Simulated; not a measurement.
# AlGaN2: biaxial against axial strain, part 2 of 2

Aim: for AlGaN2, strain the cell in the xy plane and along z independently.

DFT LDA, scalar-relativistic, plane waves, PAW. The steps go on from the part before.

### Step 10. p = 0.030, q = 0.000

input.yaml

```yaml
crystal:
  lattice:
    - [3.2396411234, 0.0, 0.0]
    - [-1.6198205617, 2.8056115121, 0.0]
    - [0.0, 0.0, 5.09689373]
  atoms:
    - { symbol: Al, position: [0.0, 0.0, 0.99926377] }
    - { symbol: Ga, position: [0.6666666667, 0.3333333333, 0.49717421] }
    - { symbol: "N", position: [0.6666666667, 0.3333333333, 0.11180364] }
    - { symbol: "N", position: [0.0, 0.0, 0.62815839] }
basis:
  ecutwfc: 420
kpoints:
  mp_grid: { grid: [9, 9, 6] }
hamiltonian:
  xc: lda
scf:
  occupations: { method: gaussian, width: 0.05 }
output:
  forces: true
  stress: true
  eigenvalues: true
```

Started as:

```sh
$ dft run input.yaml --threads 1 --pin off --max-ram 1228MiB --backend cpu --events-out ev --progress --plain --runs-dir out
```

Standard output, shortened:

```text
[...]
SCF converged after 6 iterations
Free energy (F): -4971.705592 eV
[...]
E sigma→0 (E₀):  -4971.705592 eV
Fermi energy:    8.661077 eV
[...]
--- Forces (eV/Å), atoms counted from 1 ---
  atom   1  Al     0.00000000     0.00000000     0.22794528
  atom   2  Ga     0.00000000    -0.00000000     0.26461692
  atom   3  N      0.00000000    -0.00000000    -0.05860072
  atom   4  N     -0.00000000     0.00000000    -0.43412791
[...]
--- Stress (GPa, compression-positive) ---
      -17.957762      -0.000000      -0.000000
        0.000000     -17.957762       0.000000
       -0.000000       0.000000      -7.791867
  P = ⅓ Tr σ = -14.5691 GPa (-145.691 kbar)
--- Band table (eV; the first three rows and the last of 62) ---
  k-point 0: bands = ["-7.6322", "-6.6584", "-5.8198", "-5.8198", "-5.6088", "-5.6088", "-4.4899", "1.1828", "6.3230", "6.3230", "7.4040", "7.4043", "7.4043", "9.9168", "12.2277", "16.8184", "17.1944"]
[...]
```

Run time: 5.1 s. Hardware: 1 thread of an x86-64 CPU, shared host; peak memory 0.48 GiB.

### Step 11. Point p = 0.030, q = 0.030

Changes to input.yaml since step 10:

```diff
@@ -4,3 +4,3 @@
     - [-1.6198205617, 2.8056115121, 0.0]
-    - [0.0, 0.0, 5.09689373]
+    - [0.0, 0.0, 5.2498005419]
   atoms:
```

Started as:

```sh
$ dft run input.yaml --threads 1 --pin off --max-ram 1228MiB --backend cpu --events-out ev --progress --plain --runs-dir out
```

Standard output, shortened:

```text
[...]
SCF converged after 7 iterations
Free energy (F): -4971.590593 eV
[...]
E sigma→0 (E₀):  -4971.590593 eV
Fermi energy:    8.204528 eV
[...]
--- Forces (eV/Å), atoms counted from 1 ---
  atom   1  Al     0.00000000     0.00000000    -0.03561826
  atom   2  Ga     0.00000000    -0.00000000     0.07058915
  atom   3  N      0.00000000    -0.00000000     0.12670663
  atom   4  N      0.00000000     0.00000000    -0.16163121
[...]
--- Stress (GPa, compression-positive) ---
      -18.833367       0.000000      -0.000000
        0.000000     -18.833367      -0.000000
        0.000000      -0.000000     -18.265952
  P = ⅓ Tr σ = -18.6442 GPa (-186.442 kbar)
--- Band table (eV; the first three rows and the last of 62) ---
  k-point 0: bands = ["-7.7932", "-6.9333", "-6.1951", "-6.1951", "-5.9919", "-5.9919", "-4.9597", "0.9149", "6.0987", "6.0987", "6.9858", "7.0802", "7.0802", "9.3281", "11.9061", "16.0844", "16.8865"]
[...]
```

It took 5.2 s on 1 thread of an x86-64 CPU, shared host; peak memory 0.48 GiB.

### Step 12. At p = -0.030, q = -0.015

Changes to input.yaml since step 11:

```diff
@@ -2,5 +2,5 @@
   lattice:
-    - [3.2396411234, 0.0, 0.0]
-    - [-1.6198205617, 2.8056115121, 0.0]
-    - [0.0, 0.0, 5.2498005419]
+    - [3.0509241648, 0.0, 0.0]
+    - [-1.5254620824, 2.6421778317, 0.0]
+    - [0.0, 0.0, 5.020440324]
   atoms:
```

Started as:

```sh
$ dft run input.yaml --threads 1 --pin off --max-ram 1228MiB --backend cpu --events-out ev --progress --plain --runs-dir out
```

Standard output, shortened:

```text
[...]
SCF converged after 6 iterations
Free energy (F): -4971.837514 eV
[...]
E sigma→0 (E₀):  -4971.837514 eV
Fermi energy:    10.987644 eV
[...]
--- Forces (eV/Å), atoms counted from 1 ---
  atom   1  Al    -0.00000000     0.00000000    -0.13198166
  atom   2  Ga     0.00000000    -0.00000000    -0.26552161
  atom   3  N      0.00000000     0.00000000     0.32714950
  atom   4  N      0.00000000    -0.00000000     0.07020999
[...]
--- Stress (GPa, compression-positive) ---
       14.317599       0.000000      -0.000000
        0.000000      14.317599      -0.000000
        0.000000      -0.000000       6.716702
  P = ⅓ Tr σ = 11.7840 GPa (117.840 kbar)
--- Band table (eV; the first three rows and the last of 62) ---
  k-point 0: bands = ["-6.8859", "-5.4029", "-4.1174", "-4.1174", "-3.7685", "-3.7685", "-2.9571", "2.1129", "8.0986", "8.0986", "9.0589", "9.2879", "9.2879", "12.6869", "15.4404", "19.2273", "20.2811"]
[...]
```

It took 4.9 s on 1 thread of an x86-64 CPU, shared host; peak memory 0.47 GiB.

### Step 13. Point p = -0.030, q = 0.015

Changes to input.yaml since step 12:

```diff
@@ -4,3 +4,3 @@
     - [-1.5254620824, 2.6421778317, 0.0]
-    - [0.0, 0.0, 5.020440324]
+    - [0.0, 0.0, 5.1733471359]
   atoms:
```

Started as:

```sh
$ dft run input.yaml --threads 1 --pin off --max-ram 1228MiB --backend cpu --events-out ev --progress --plain --runs-dir out
```

Standard output, shortened:

```text
[...]
SCF converged after 6 iterations
Free energy (F): -4971.831063 eV
[...]
E sigma→0 (E₀):  -4971.831063 eV
Fermi energy:    10.442521 eV
[...]
--- Forces (eV/Å), atoms counted from 1 ---
  atom   1  Al     0.00000000     0.00000000    -0.43330126
  atom   2  Ga     0.00000000    -0.00000000    -0.49788825
  atom   3  N      0.00000000     0.00000000     0.56339754
  atom   4  N     -0.00000000     0.00000000     0.36770320
[...]
--- Stress (GPa, compression-positive) ---
       11.753080       0.000000       0.000000
        0.000000      11.753080      -0.000000
        0.000000      -0.000000      -7.801221
  P = ⅓ Tr σ = 5.2350 GPa (52.350 kbar)
--- Band table (eV; the first three rows and the last of 62) ---
  k-point 0: bands = ["-7.0847", "-5.7168", "-4.5337", "-4.5337", "-4.1976", "-4.1976", "-3.4818", "1.8121", "7.8329", "7.8329", "8.5468", "8.9266", "8.9266", "11.9578", "15.0807", "18.4186", "19.9454"]
[...]
```

Run time: 4.1 s. Hardware: 1 thread of an x86-64 CPU, shared host; peak memory 0.48 GiB.

### Step 14. Point p = -0.015, q = -0.030

Changes to input.yaml since step 13:

```diff
@@ -2,5 +2,5 @@
   lattice:
-    - [3.0509241648, 0.0, 0.0]
-    - [-1.5254620824, 2.6421778317, 0.0]
-    - [0.0, 0.0, 5.1733471359]
+    - [3.0981034045, 0.0, 0.0]
+    - [-1.5490517022, 2.6830362518, 0.0]
+    - [0.0, 0.0, 4.9439869181]
   atoms:
```

Started as:

```sh
$ dft run input.yaml --threads 1 --pin off --max-ram 1228MiB --backend cpu --events-out ev --progress --plain --runs-dir out
```

Standard output, shortened:

```text
Warning: RAYON_NUM_THREADS=1 ignored (pool sized by the plan → 1); use --threads N
[...]
[... 5 set-up lines as earlier in the session ...]
[...]
Crystal: 4 atoms, lattice volume = 41.096 Å³
Basis set: ecut = 420 eV, 785 PW (Γ)
Bands: 17, of which v1, the nominal top of the filled ones, is band 13 counted from 1 (12 counted from 0)
[... 2 set-up lines as earlier in the session ...]
k-points: 62 of 486 (time reversal used)
[...]
SCF iter   1: F=—  HF=-4971.895079 eV  |F-HF|=—  |Δ(HF+E_count)|=         —  Δρ=1.18e-2  dr2=5.89e-2  ethr=1.77e-3  ⟨swp⟩=5.1  Hψ=5281  notcnv=0
[...]
SCF iter   6: F=-4971.876518 eV  HF=-4971.876518 eV  |F-HF|=9.47e-8  |Δ(HF+E_count)|=   5.82e-8  Δρ=1.04e-5  dr2=9.52e-8  ethr=3.85e-10  ⟨swp⟩=5.8  Hψ=5145  notcnv=0
[...]
SCF converged after 6 iterations
Free energy (F): -4971.876518 eV
[...]
E sigma→0 (E₀):  -4971.876518 eV
Fermi energy:    10.699987 eV
[...]
--- Forces (eV/Å), atoms counted from 1 ---
  atom   1  Al     0.00000000     0.00000000     0.30755288
  atom   2  Ga    -0.00000000    -0.00000000     0.18021352
  atom   3  N      0.00000000     0.00000000    -0.06813947
  atom   4  N      0.00000000    -0.00000000    -0.41979956
[...]
--- Stress (GPa, compression-positive) ---
        5.510371       0.000000      -0.000000
        0.000000       5.510371      -0.000000
       -0.000000      -0.000000      12.616407
  P = ⅓ Tr σ = 7.8790 GPa (78.790 kbar)
--- Band table (eV; the first three rows and the last of 62) ---
  k-point 0: bands = ["-6.9648", "-5.5266", "-4.2972", "-4.2972", "-3.9833", "-3.9833", "-3.0317", "2.0634", "7.7870", "7.7870", "8.9391", "9.0084", "9.0084", "12.3910", "14.8050", "19.0992", "19.6694"]
[...]
```

Run time: 4.2 s. Hardware: 1 thread of an x86-64 CPU, shared host; peak memory 0.48 GiB.

### Step 15. At p = -0.015, q = 0.000

Changes to input.yaml since step 14:

```diff
@@ -4,3 +4,3 @@
     - [-1.5490517022, 2.6830362518, 0.0]
-    - [0.0, 0.0, 4.9439869181]
+    - [0.0, 0.0, 5.09689373]
   atoms:
```

Started as:

```sh
$ dft run input.yaml --threads 1 --pin off --max-ram 1228MiB --backend cpu --events-out ev --progress --plain --runs-dir out
```

Standard output, shortened:

```text
Warning: RAYON_NUM_THREADS=1 ignored (pool sized by the plan → 1); use --threads N
[...]
[... 5 set-up lines as earlier in the session ...]
[...]
Crystal: 4 atoms, lattice volume = 42.367 Å³
Basis set: ecut = 420 eV, 809 PW (Γ)
Bands: 17, of which v1, the nominal top of the filled ones, is band 13 counted from 1 (12 counted from 0)
[... 2 set-up lines as earlier in the session ...]
k-points: 62 of 486 (time reversal used)
[...]
SCF iter   1: F=—  HF=-4971.931113 eV  |F-HF|=—  |Δ(HF+E_count)|=         —  Δρ=1.18e-2  dr2=6.23e-2  ethr=1.77e-3  ⟨swp⟩=5.2  Hψ=5271  notcnv=0
[...]
SCF iter   6: F=-4971.911978 eV  HF=-4971.911978 eV  |F-HF|=8.58e-8  |Δ(HF+E_count)|=   4.40e-8  Δρ=9.71e-6  dr2=8.42e-8  ethr=3.85e-10  ⟨swp⟩=5.4  Hψ=5026  notcnv=0
[...]
SCF converged after 6 iterations
Free energy (F): -4971.911978 eV
[...]
E sigma→0 (E₀):  -4971.911978 eV
Fermi energy:    10.173839 eV
[...]
--- Forces (eV/Å), atoms counted from 1 ---
  atom   1  Al    -0.00000000     0.00000000    -0.12317072
  atom   2  Ga    -0.00000000    -0.00000000    -0.17258598
  atom   3  N     -0.00000000     0.00000000     0.28627733
  atom   4  N      0.00000000     0.00000000     0.00933338
[...]
--- Stress (GPa, compression-positive) ---
        3.229327       0.000000      -0.000000
        0.000000       3.229327      -0.000000
       -0.000000      -0.000000      -3.057910
  P = ⅓ Tr σ = 1.1336 GPa (11.336 kbar)
--- Band table (eV; the first three rows and the last of 62) ---
  k-point 0: bands = ["-7.1537", "-5.8357", "-4.7130", "-4.7130", "-4.4094", "-4.4094", "-3.5643", "1.7529", "7.5263", "7.5263", "8.4387", "8.6417", "8.6417", "11.7054", "14.4470", "18.2873", "19.3288"]
[...]
```

Wall time 4.4 s (1 thread of an x86-64 CPU, shared host); peak memory 0.48 GiB.

### Step 16. All points together

Energy above the undisturbed cell in meV/atom; points alike by symmetry are filled in, and a dash was not computed:

| p \ q | -0.030 | -0.015 | 0.000 | 0.015 | 0.030 |
| --- | --- | --- | --- | --- | --- |
| -0.030 | 27.0 | 16.5 | 13.8 | 18.1 | 28.6 |
| -0.015 | 6.7 | – | -2.1 | – | – |
| 0.000 | 4.7 | – | 0.0 | – | 22.3 |
| 0.015 | – | – | – | – | – |
| 0.030 | 46.6 | – | 49.5 | – | 78.2 |

Pressure in GPa:

```
 p \ q  -0.030  -0.015  0.000  0.015  0.030
-0.030    15.7    11.8    8.3    5.2    2.5
-0.015     7.9       –    1.1      –      –
 0.000     1.2       –   -5.0      –   -9.9
 0.015       –       –      –      –      –
 0.030    -9.3       –  -14.6      –  -18.6
```

Gap on the mesh in eV:

```csv
p \ q,-0.030,-0.015,0.000,0.015,0.030
-0.030,3.57,3.40,3.22,3.03,2.84
-0.015,3.38,–,3.06,–,–
0.000,3.18,–,2.89,–,2.58
0.015,–,–,–,–,–
0.030,2.68,–,2.51,–,2.25
```

### Step 17. Results

This closing draws on all 2 parts.

```
                         quantity                                     value
                    highest point  78.2 meV/atom at (p, q) = (0.030, 0.030)
lowest point away from the origin          -2.1 meV/atom at (-0.015, 0.000)
```

**Reading.** Of the points run, the lowest is (-0.015, 0.000), 2.1 meV/atom below the undisturbed cell, which was taken as given and not relaxed at this level. At |p| = |q| = 0.030, points where p and q have the same sign cost 52.6 meV/atom on average, those of opposite sign 37.6: stretching in the plane is cheaper with a contraction along z. The gap on the mesh runs from 2.25 to 3.57 eV over the map.
